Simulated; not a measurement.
# AlGaCl (quartet): PBE, r2SCAN, B97M-V, PBE0, B3LYP over vertical spin and charge gaps and displaced geometries, cc-pVDZ, part 2 of 3

Gaussian basis; cc-pVDZ, all electrons in the functionals.

**14. r2SCAN, displaced geometry v1**

The input, in.yaml:

```yaml
crystal:
  periodic: [false, false, false]
  atoms:
    - {symbol: Cl, position_ang: [-0.015433, -0.009008, -2.144360]}
    - {symbol: Al, position_ang: [-0.016266, -0.025151, -0.064713]}
    - {symbol: Ga, position_ang: [0.031698, 0.034159, 2.209073]}
basis:
  gaussian: {orbitals: cc-pVDZ}
magnetization: {spin_polarized: true, initial_magnetization: 3}
hamiltonian: {xc: {name: r2SCAN}}
```

Started as:

```sh
$ dft run in.yaml --threads 1 --pin off --events-out ev --progress --plain --max-ram 2393MiB
```

The program printed (excerpt; [...] marks lines left out):

```text
Functional definition: r2SCAN
  name "r2SCAN"
  cite "Furness, Kaplan, Ning, Perdew & Sun, J. Phys. Chem. Lett. 11, 8208 (2020) doi:10.1021/acs.jpclett.0c02405"
  cite "Furness, Kaplan, Ning, Perdew & Sun, J. Phys. Chem. Lett. 11, 9248 (2020) doi:10.1021/acs.jpclett.0c03077"
  parent r2scan
[...]
700 factors; integrals over basis functions are off by at most 9.3e-4 eV
[...]
mean field -71494.47388056 eV, -2627.3734544158 hartree, gradient 3.5e-5 eV, S^2 3.760895; 0 other end points of the search recorded, 0 dependent functions left out
reference -71494.47389433 eV, -2627.3734549215 hartree; 32, 29 occupied and 31, 34 virtual orbitals, 700 factors
Total energy: -71494.47389433 eV, -2627.3734549215 hartree
```

It took 7 s on 1 thread of Arm Neoverse V1, shared host.

From the report: ⟨S²⟩ of the determinant 3.761 (pure quartet: 3.75).

From charge 0, quartet: +0.020 eV.

**15. r2SCAN, displaced geometry v2**

The input, in.yaml:

```yaml
crystal:
  periodic: [false, false, false]
  atoms:
    - {symbol: Cl, position_ang: [0.084376, 0.005225, -2.171002]}
    - {symbol: Al, position_ang: [-0.080498, 0.013599, -0.068609]}
    - {symbol: Ga, position_ang: [-0.003878, -0.018825, 2.239611]}
basis:
  gaussian: {orbitals: cc-pVDZ}
magnetization: {spin_polarized: true, initial_magnetization: 3}
hamiltonian: {xc: {name: r2SCAN}}
output: {forces: true}
```

The command is unchanged.

The program printed:

```text
Functional definition: r2SCAN
  name "r2SCAN"
  cite "Furness, Kaplan, Ning, Perdew & Sun, J. Phys. Chem. Lett. 11, 8208 (2020) doi:10.1021/acs.jpclett.0c02405"
  cite "Furness, Kaplan, Ning, Perdew & Sun, J. Phys. Chem. Lett. 11, 9248 (2020) doi:10.1021/acs.jpclett.0c03077"
  parent r2scan
  parameter k0 = 0.174
  parameter k1 = 0.065
  parameter a1 = 4.9479
  exchange = r2scan_x(k0 = k0, k1 = k1, a1 = a1)
  correlation = r2scan_c
700 factors; integrals over basis functions are off by at most 9.1e-4 eV
mean field evaluation 1: about -71493.9264 eV, gradient 9.1e0 eV
mean field evaluation 2: about -71493.6944 eV, gradient 1.0e1 eV
mean field evaluation 4: about -71494.4801 eV, gradient 1.4e0 eV
mean field evaluation 8: about -71494.4960 eV, gradient 2.5e-2 eV
mean field evaluation 16: about -71494.4960 eV, gradient 1.7e-5 eV
mean field -71494.49597524 eV, -2627.3742663803 hartree, gradient 1.7e-5 eV, S^2 3.761397; 0 other end points of the search recorded, 0 dependent functions left out
the calculation of the forces begins
reference -71494.49598897 eV, -2627.3742668849 hartree; 32, 29 occupied and 31, 34 virtual orbitals, 700 factors
Total energy: -71494.49598897 eV, -2627.3742668849 hartree
Atom 0 at     0.084376     0.005225    -2.171002 Å, force    -0.018411     0.005573    -0.299289 eV/Å
Atom 1 at    -0.080498     0.013599    -0.068609 Å, force     0.052291    -0.009930     0.170748 eV/Å
Atom 2 at    -0.003878    -0.018825     2.239611 Å, force    -0.033880     0.004357     0.128541 eV/Å
Dipole moment:    -0.015310     0.000114     0.271610 e Å
```

Run time: 8 s. Hardware: 1 thread of Arm Neoverse V1, shared host.

From the report: ⟨S²⟩ of the determinant 3.761 (pure quartet: 3.75).

From charge 0, quartet: -0.002 eV.

**16. B97M-V, charge 0, quartet**

The input, in.yaml:

```yaml
crystal:
  periodic: [false, false, false]
  atoms:
    - {symbol: Cl, position_ang: [0.000000, 0.000000, -2.166000]}
    - {symbol: Al, position_ang: [0.000000, 0.000000, -0.075200]}
    - {symbol: Ga, position_ang: [0.000000, 0.000000, 2.241200]}
basis:
  gaussian: {orbitals: cc-pVDZ}
magnetization: {spin_polarized: true, initial_magnetization: 3}
hamiltonian: {xc: {name: B97M-V}}
```

Same command.

The program printed (excerpt; [...] marks lines left out):

```text
Functional definition: B97M-V
  name "B97M-V"
  cite "Mardirossian & Head-Gordon, J. Chem. Phys. 142, 074111 (2015) doi:10.1063/1.4907719"
  cite "Becke, J. Chem. Phys. 107, 8554 (1997) doi:10.1063/1.475007"
  cite "Vydrov & Van Voorhis, J. Chem. Phys. 133, 244103 (2010) doi:10.1063/1.3521275"
  # Of w^i u^j: cxij and so on, Table III.
[...]
  gx(w, u) = cx00 + cx01*u + cx02*u^2 + (cx10 + cx11*u)*w
[...]
      + integral(e_c_pw_mod_opposite_spin*gos(b97_w_opposite, b97_u_opposite)) + vv10(b, c)
700 factors; integrals over basis functions are off by at most 9.1e-4 eV
[...]
mean field -71481.16637128 eV, -2626.8844124698 hartree, gradient 5.5e-5 eV, S^2 3.752991; 0 other end points of the search recorded, 0 dependent functions left out
reference -71481.16642035 eV, -2626.8844142730 hartree; 32, 29 occupied and 31, 34 virtual orbitals, 700 factors
Total energy: -71481.16642035 eV, -2626.8844142730 hartree
```

It took 11 s on 1 thread of Arm Neoverse V1, shared host.

From the report: ⟨S²⟩ of the determinant 3.753 (pure quartet: 3.75).

**17. B97M-V, charge 0, sextet**

Edit in.yaml of step 16 so:

```diff
@@ -8,3 +8,3 @@
   gaussian: {orbitals: cc-pVDZ}
-magnetization: {spin_polarized: true, initial_magnetization: 3}
+magnetization: {spin_polarized: true, initial_magnetization: 5}
 hamiltonian: {xc: {name: B97M-V}}
```

Launched as before.

The program printed (excerpt; [...] marks lines left out):

```text
Functional definition: B97M-V
  name "B97M-V"
  cite "Mardirossian & Head-Gordon, J. Chem. Phys. 142, 074111 (2015) doi:10.1063/1.4907719"
  cite "Becke, J. Chem. Phys. 107, 8554 (1997) doi:10.1063/1.475007"
  cite "Vydrov & Van Voorhis, J. Chem. Phys. 133, 244103 (2010) doi:10.1063/1.3521275"
  # Of w^i u^j: cxij and so on, Table III.
[...]
  gx(w, u) = cx00 + cx01*u + cx02*u^2 + (cx10 + cx11*u)*w
[...]
      + integral(e_c_pw_mod_opposite_spin*gos(b97_w_opposite, b97_u_opposite)) + vv10(b, c)
700 factors; integrals over basis functions are off by at most 9.1e-4 eV
[...]
mean field -71474.22198555 eV, -2626.6292110012 hartree, gradient 7.3e-6 eV, S^2 8.753822; 18 other end points of the search recorded, 0 dependent functions left out
reference -71474.22203485 eV, -2626.6292128129 hartree; 33, 28 occupied and 30, 35 virtual orbitals, 700 factors
Total energy: -71474.22203485 eV, -2626.6292128129 hartree
```

It took 2.1 min on 1 thread of Arm Neoverse V1, shared host; peak memory 0.25 GiB.

From the report: ⟨S²⟩ of the determinant 8.754 (pure sextet: 8.75).

From charge 0, quartet: +6.944 eV.

**18. B97M-V, charge 1, triplet**

Edit in.yaml of step 17 so:

```diff
@@ -8,3 +8,4 @@
   gaussian: {orbitals: cc-pVDZ}
-magnetization: {spin_polarized: true, initial_magnetization: 5}
+total_charge: 1
+magnetization: {spin_polarized: true, initial_magnetization: 2}
 hamiltonian: {xc: {name: B97M-V}}
```

The command is unchanged.

The program printed (excerpt; [...] marks lines left out):

```text
Functional definition: B97M-V
  name "B97M-V"
  cite "Mardirossian & Head-Gordon, J. Chem. Phys. 142, 074111 (2015) doi:10.1063/1.4907719"
  cite "Becke, J. Chem. Phys. 107, 8554 (1997) doi:10.1063/1.475007"
  cite "Vydrov & Van Voorhis, J. Chem. Phys. 133, 244103 (2010) doi:10.1063/1.3521275"
  # Of w^i u^j: cxij and so on, Table III.
[...]
  gx(w, u) = cx00 + cx01*u + cx02*u^2 + (cx10 + cx11*u)*w
[...]
      + integral(e_c_pw_mod_opposite_spin*gos(b97_w_opposite, b97_u_opposite)) + vv10(b, c)
700 factors; integrals over basis functions are off by at most 9.1e-4 eV
[...]
mean field -71474.10172433 eV, -2626.6247914831 hartree, gradient 5.6e-5 eV, S^2 2.003250; 7 other end points of the search recorded, 0 dependent functions left out
reference -71474.10177730 eV, -2626.6247934295 hartree; 31, 29 occupied and 32, 34 virtual orbitals, 700 factors
Total energy: -71474.10177730 eV, -2626.6247934295 hartree
```

Run time: 47 s. Hardware: 1 thread of Arm Neoverse V1, shared host.

From the report: ⟨S²⟩ of the determinant 2.003 (pure triplet: 2.00).

From charge 0, quartet: +7.065 eV.

**19. PBE0, charge 0, quartet**

Edit in.yaml of step 18 so:

```diff
@@ -8,4 +8,4 @@
   gaussian: {orbitals: cc-pVDZ}
-total_charge: 1
-magnetization: {spin_polarized: true, initial_magnetization: 2}
-hamiltonian: {xc: {name: B97M-V}}
+magnetization: {spin_polarized: true, initial_magnetization: 3}
+hamiltonian: {xc: {name: PBE0}}
+output: {orbitals: {seedname: orbitals}}
```

Same command.

The program printed (excerpt; [...] marks lines left out):

```text
Functional definition: PBE0
  name "PBE0"
  cite "Adamo & Barone, J. Chem. Phys. 110, 6158 (1999) doi:10.1063/1.478522"
  cite "Perdew, Burke & Ernzerhof, Phys. Rev. Lett. 77, 3865 (1996) doi:10.1103/PhysRevLett.77.3865"
  parent pbe
[...]
700 factors; integrals over basis functions are off by at most 9.1e-4 eV
[...]
mean field -71482.23172385 eV, -2626.9235634546 hartree, gradient 6.6e-6 eV, S^2 3.755725; 0 other end points of the search recorded, 0 dependent functions left out
reference -71482.23175116 eV, -2626.9235644580 hartree; 32, 29 occupied and 31, 34 virtual orbitals, 700 factors
Total energy: -71482.23175116 eV, -2626.9235644580 hartree
```

It took 4 s on 1 thread of Arm Neoverse V1, shared host.

From the report: ⟨S²⟩ of the determinant 3.756 (pure quartet: 3.75).

**20. PBE0, charge 0, doublet**

Edit in.yaml of step 19 so:

```diff
@@ -8,3 +8,3 @@
   gaussian: {orbitals: cc-pVDZ}
-magnetization: {spin_polarized: true, initial_magnetization: 3}
+magnetization: {spin_polarized: true, initial_magnetization: 1}
 hamiltonian: {xc: {name: PBE0}}
```

The command is unchanged.

The program printed (excerpt; [...] marks lines left out):

```text
Functional definition: PBE0
  name "PBE0"
  cite "Adamo & Barone, J. Chem. Phys. 110, 6158 (1999) doi:10.1063/1.478522"
  cite "Perdew, Burke & Ernzerhof, Phys. Rev. Lett. 77, 3865 (1996) doi:10.1103/PhysRevLett.77.3865"
  parent pbe
[...]
700 factors; integrals over basis functions are off by at most 9.1e-4 eV
[...]
mean field -71482.99099469 eV, -2626.9514661433 hartree, gradient 1.0e-5 eV, S^2 0.755288; 2 other end points of the search recorded, 0 dependent functions left out
reference -71482.99101973 eV, -2626.9514670636 hartree; 31, 30 occupied and 32, 33 virtual orbitals, 700 factors
Total energy: -71482.99101973 eV, -2626.9514670636 hartree
```

Run time: 7.5 s. Hardware: 1 thread of Arm Neoverse V1, shared host.

From the report: ⟨S²⟩ of the determinant 0.755 (pure doublet: 0.75).

From charge 0, quartet: -0.759 eV.

**21. PBE0, charge 0, sextet**

Edit in.yaml of step 20 so:

```diff
@@ -8,3 +8,3 @@
   gaussian: {orbitals: cc-pVDZ}
-magnetization: {spin_polarized: true, initial_magnetization: 1}
+magnetization: {spin_polarized: true, initial_magnetization: 5}
 hamiltonian: {xc: {name: PBE0}}
```

Launched as before.

The program printed (excerpt; [...] marks lines left out):

```text
Functional definition: PBE0
  name "PBE0"
  cite "Adamo & Barone, J. Chem. Phys. 110, 6158 (1999) doi:10.1063/1.478522"
  cite "Perdew, Burke & Ernzerhof, Phys. Rev. Lett. 77, 3865 (1996) doi:10.1103/PhysRevLett.77.3865"
  parent pbe
[...]
700 factors; integrals over basis functions are off by at most 9.1e-4 eV
[...]
mean field -71475.36349187 eV, -2626.6711605848 hartree, gradient 8.3e-6 eV, S^2 8.753167; 15 other end points of the search recorded, 0 dependent functions left out
reference -71475.36351779 eV, -2626.6711615372 hartree; 33, 28 occupied and 30, 35 virtual orbitals, 700 factors
Total energy: -71475.36351779 eV, -2626.6711615372 hartree
```

It took 32 s on 1 thread of Arm Neoverse V1, shared host.

From the report: ⟨S²⟩ of the determinant 8.753 (pure sextet: 8.75).

From charge 0, quartet: +6.868 eV.

**22. PBE0, charge 1, triplet**

Edit in.yaml of step 21 so:

```diff
@@ -8,3 +8,4 @@
   gaussian: {orbitals: cc-pVDZ}
-magnetization: {spin_polarized: true, initial_magnetization: 5}
+total_charge: 1
+magnetization: {spin_polarized: true, initial_magnetization: 2}
 hamiltonian: {xc: {name: PBE0}}
```

Same command.

The program printed (excerpt; [...] marks lines left out):

```text
Functional definition: PBE0
  name "PBE0"
  cite "Adamo & Barone, J. Chem. Phys. 110, 6158 (1999) doi:10.1063/1.478522"
  cite "Perdew, Burke & Ernzerhof, Phys. Rev. Lett. 77, 3865 (1996) doi:10.1103/PhysRevLett.77.3865"
  parent pbe
[...]
700 factors; integrals over basis functions are off by at most 9.1e-4 eV
[...]
mean field -71475.08585510 eV, -2626.6609576216 hartree, gradient 2.3e-5 eV, S^2 2.006199; 1 other end points of the search recorded, 0 dependent functions left out
reference -71475.08588338 eV, -2626.6609586611 hartree; 31, 29 occupied and 32, 34 virtual orbitals, 700 factors
Total energy: -71475.08588338 eV, -2626.6609586611 hartree
```

Wall time 5.5 s (1 thread of Arm Neoverse V1, shared host).

From the report: ⟨S²⟩ of the determinant 2.006 (pure triplet: 2.00).

From charge 0, quartet: +7.146 eV.

The fields below are evaluated on a grid from the run's orbitals.

Frontier orbitals at PBE0/cc-pVDZ (alpha spin), with the share of their density that lies nearest to each atom:

| orbital | energy (eV) | lies on |
| --- | --- | --- |
| HOMO-1 | -12.97 | Ga3 56 %; Al2 32 %; Cl1 11 % |
| HOMO | -10.82 | Ga3 56 %; Al2 41 % |
| LUMO | -9.00 | Ga3 55 %; Al2 42 % |

ELF in a plane through or near 3 of the atoms.

Ten even steps from '0' (0.00) to '9' (0.92):
```
0000000000000011111111000000
0000000000000134433333100000
0000001211000357766666420000
0000124432111479887888752000
0000135654212589988778873100
0000358876533589987655786200
0001579998753249975323578400
0001689988841004962222358600
0002796237831862642574248710
0002794655835881533756248810
0002794654835771533756248810
0002796226832862642574248710
0001689888841115862232358610
0001579998742248975323577400
0000358876533589987655786200
0000135654212589988888873100
0000124432111479877888752000
0000001111000357766666420000
0000000000000134433333100000
0000000000000011111110000000
```
The map spans 9.7 Å across and 5.2 Å up, centred on the molecule. Atoms in the plane (x, y in Å): Cl1 (-2.2, 0.0), Al2 (-0.1, 0.0), Ga3 (2.2, 0.0).

log10 of the density (e/Å³) in the same plane.

Ten even steps from ' ' (-4.0) to '@' (2.1):
```
            ............::::::::::::::::::::::......    
        ....::::::::::::::::::------------::::::....    
      ..::::----------------------------------::::....  
    ....::----======------==================----::::....
    ..::----==================================--::::....
    ::::--==++++++++==============++++++++++====--::....
  ..::--==++++****++++++++++++++++++++++++++++==----::..
  ..::--==++**********++++++++++++++********++====--::..
  ..----++****####****++**%%##**++****%%%%##++++==--::..
  ..----++**##@@%%##****##@@%%**++**##%%@@%%**++==--::..
  ..----++**##@@@@##****##@@%%**++**##@@@@%%**++==--::..
  ..----++****####****++**####**++****%%%%##++++==--::..
  ..::--==++**********++++****++++++****##**++====--::..
  ..::--==++++****++++++++++++++++++++++++++++==----::..
    ::::--==++++++++==============++++++++++====--::....
    ..::----================================----::::....
    ....::----======------==================----::::....
      ..::::----------------------------------::::....  
        ....::::::::::::::::::----------::::::::....    
            ............::::::::::::::::::::::......    
```
The map spans 9.7 Å across and 5.2 Å up, centred on the molecule. Atoms in the plane (x, y in Å): Cl1 (-2.2, 0.0), Al2 (-0.1, 0.0), Ga3 (2.2, 0.0).

On the surface of density 0.002 e/bohr³ the electrostatic potential runs from 3.38 V near Cl1 to 8.24 V near Al2.

The spin density lies nearest to Ga3 57 %; Al2 38 %.

**23. PBE0, charge 1, quintet**

Edit in.yaml of step 22 so:

```diff
@@ -9,3 +9,3 @@
 total_charge: 1
-magnetization: {spin_polarized: true, initial_magnetization: 2}
+magnetization: {spin_polarized: true, initial_magnetization: 4}
 hamiltonian: {xc: {name: PBE0}}
```

Launched as before.

The program printed (excerpt; [...] marks lines left out):

```text
Functional definition: PBE0
  name "PBE0"
  cite "Adamo & Barone, J. Chem. Phys. 110, 6158 (1999) doi:10.1063/1.478522"
  cite "Perdew, Burke & Ernzerhof, Phys. Rev. Lett. 77, 3865 (1996) doi:10.1103/PhysRevLett.77.3865"
  parent pbe
[...]
700 factors; integrals over basis functions are off by at most 9.1e-4 eV
[...]
mean field -71470.29091040 eV, -2626.4847466540 hartree, gradient 2.7e-6 eV, S^2 6.011139; 5 other end points of the search recorded, 0 dependent functions left out
reference -71470.29093935 eV, -2626.4847477178 hartree; 32, 28 occupied and 31, 35 virtual orbitals, 700 factors
Total energy: -71470.29093935 eV, -2626.4847477178 hartree
```

Run time: 16 s. Hardware: 1 thread of Arm Neoverse V1, shared host.

From the report: ⟨S²⟩ of the determinant 6.011 (pure quintet: 6.00).

From charge 0, quartet: +11.941 eV.

(Continued in part 3 of 3.)
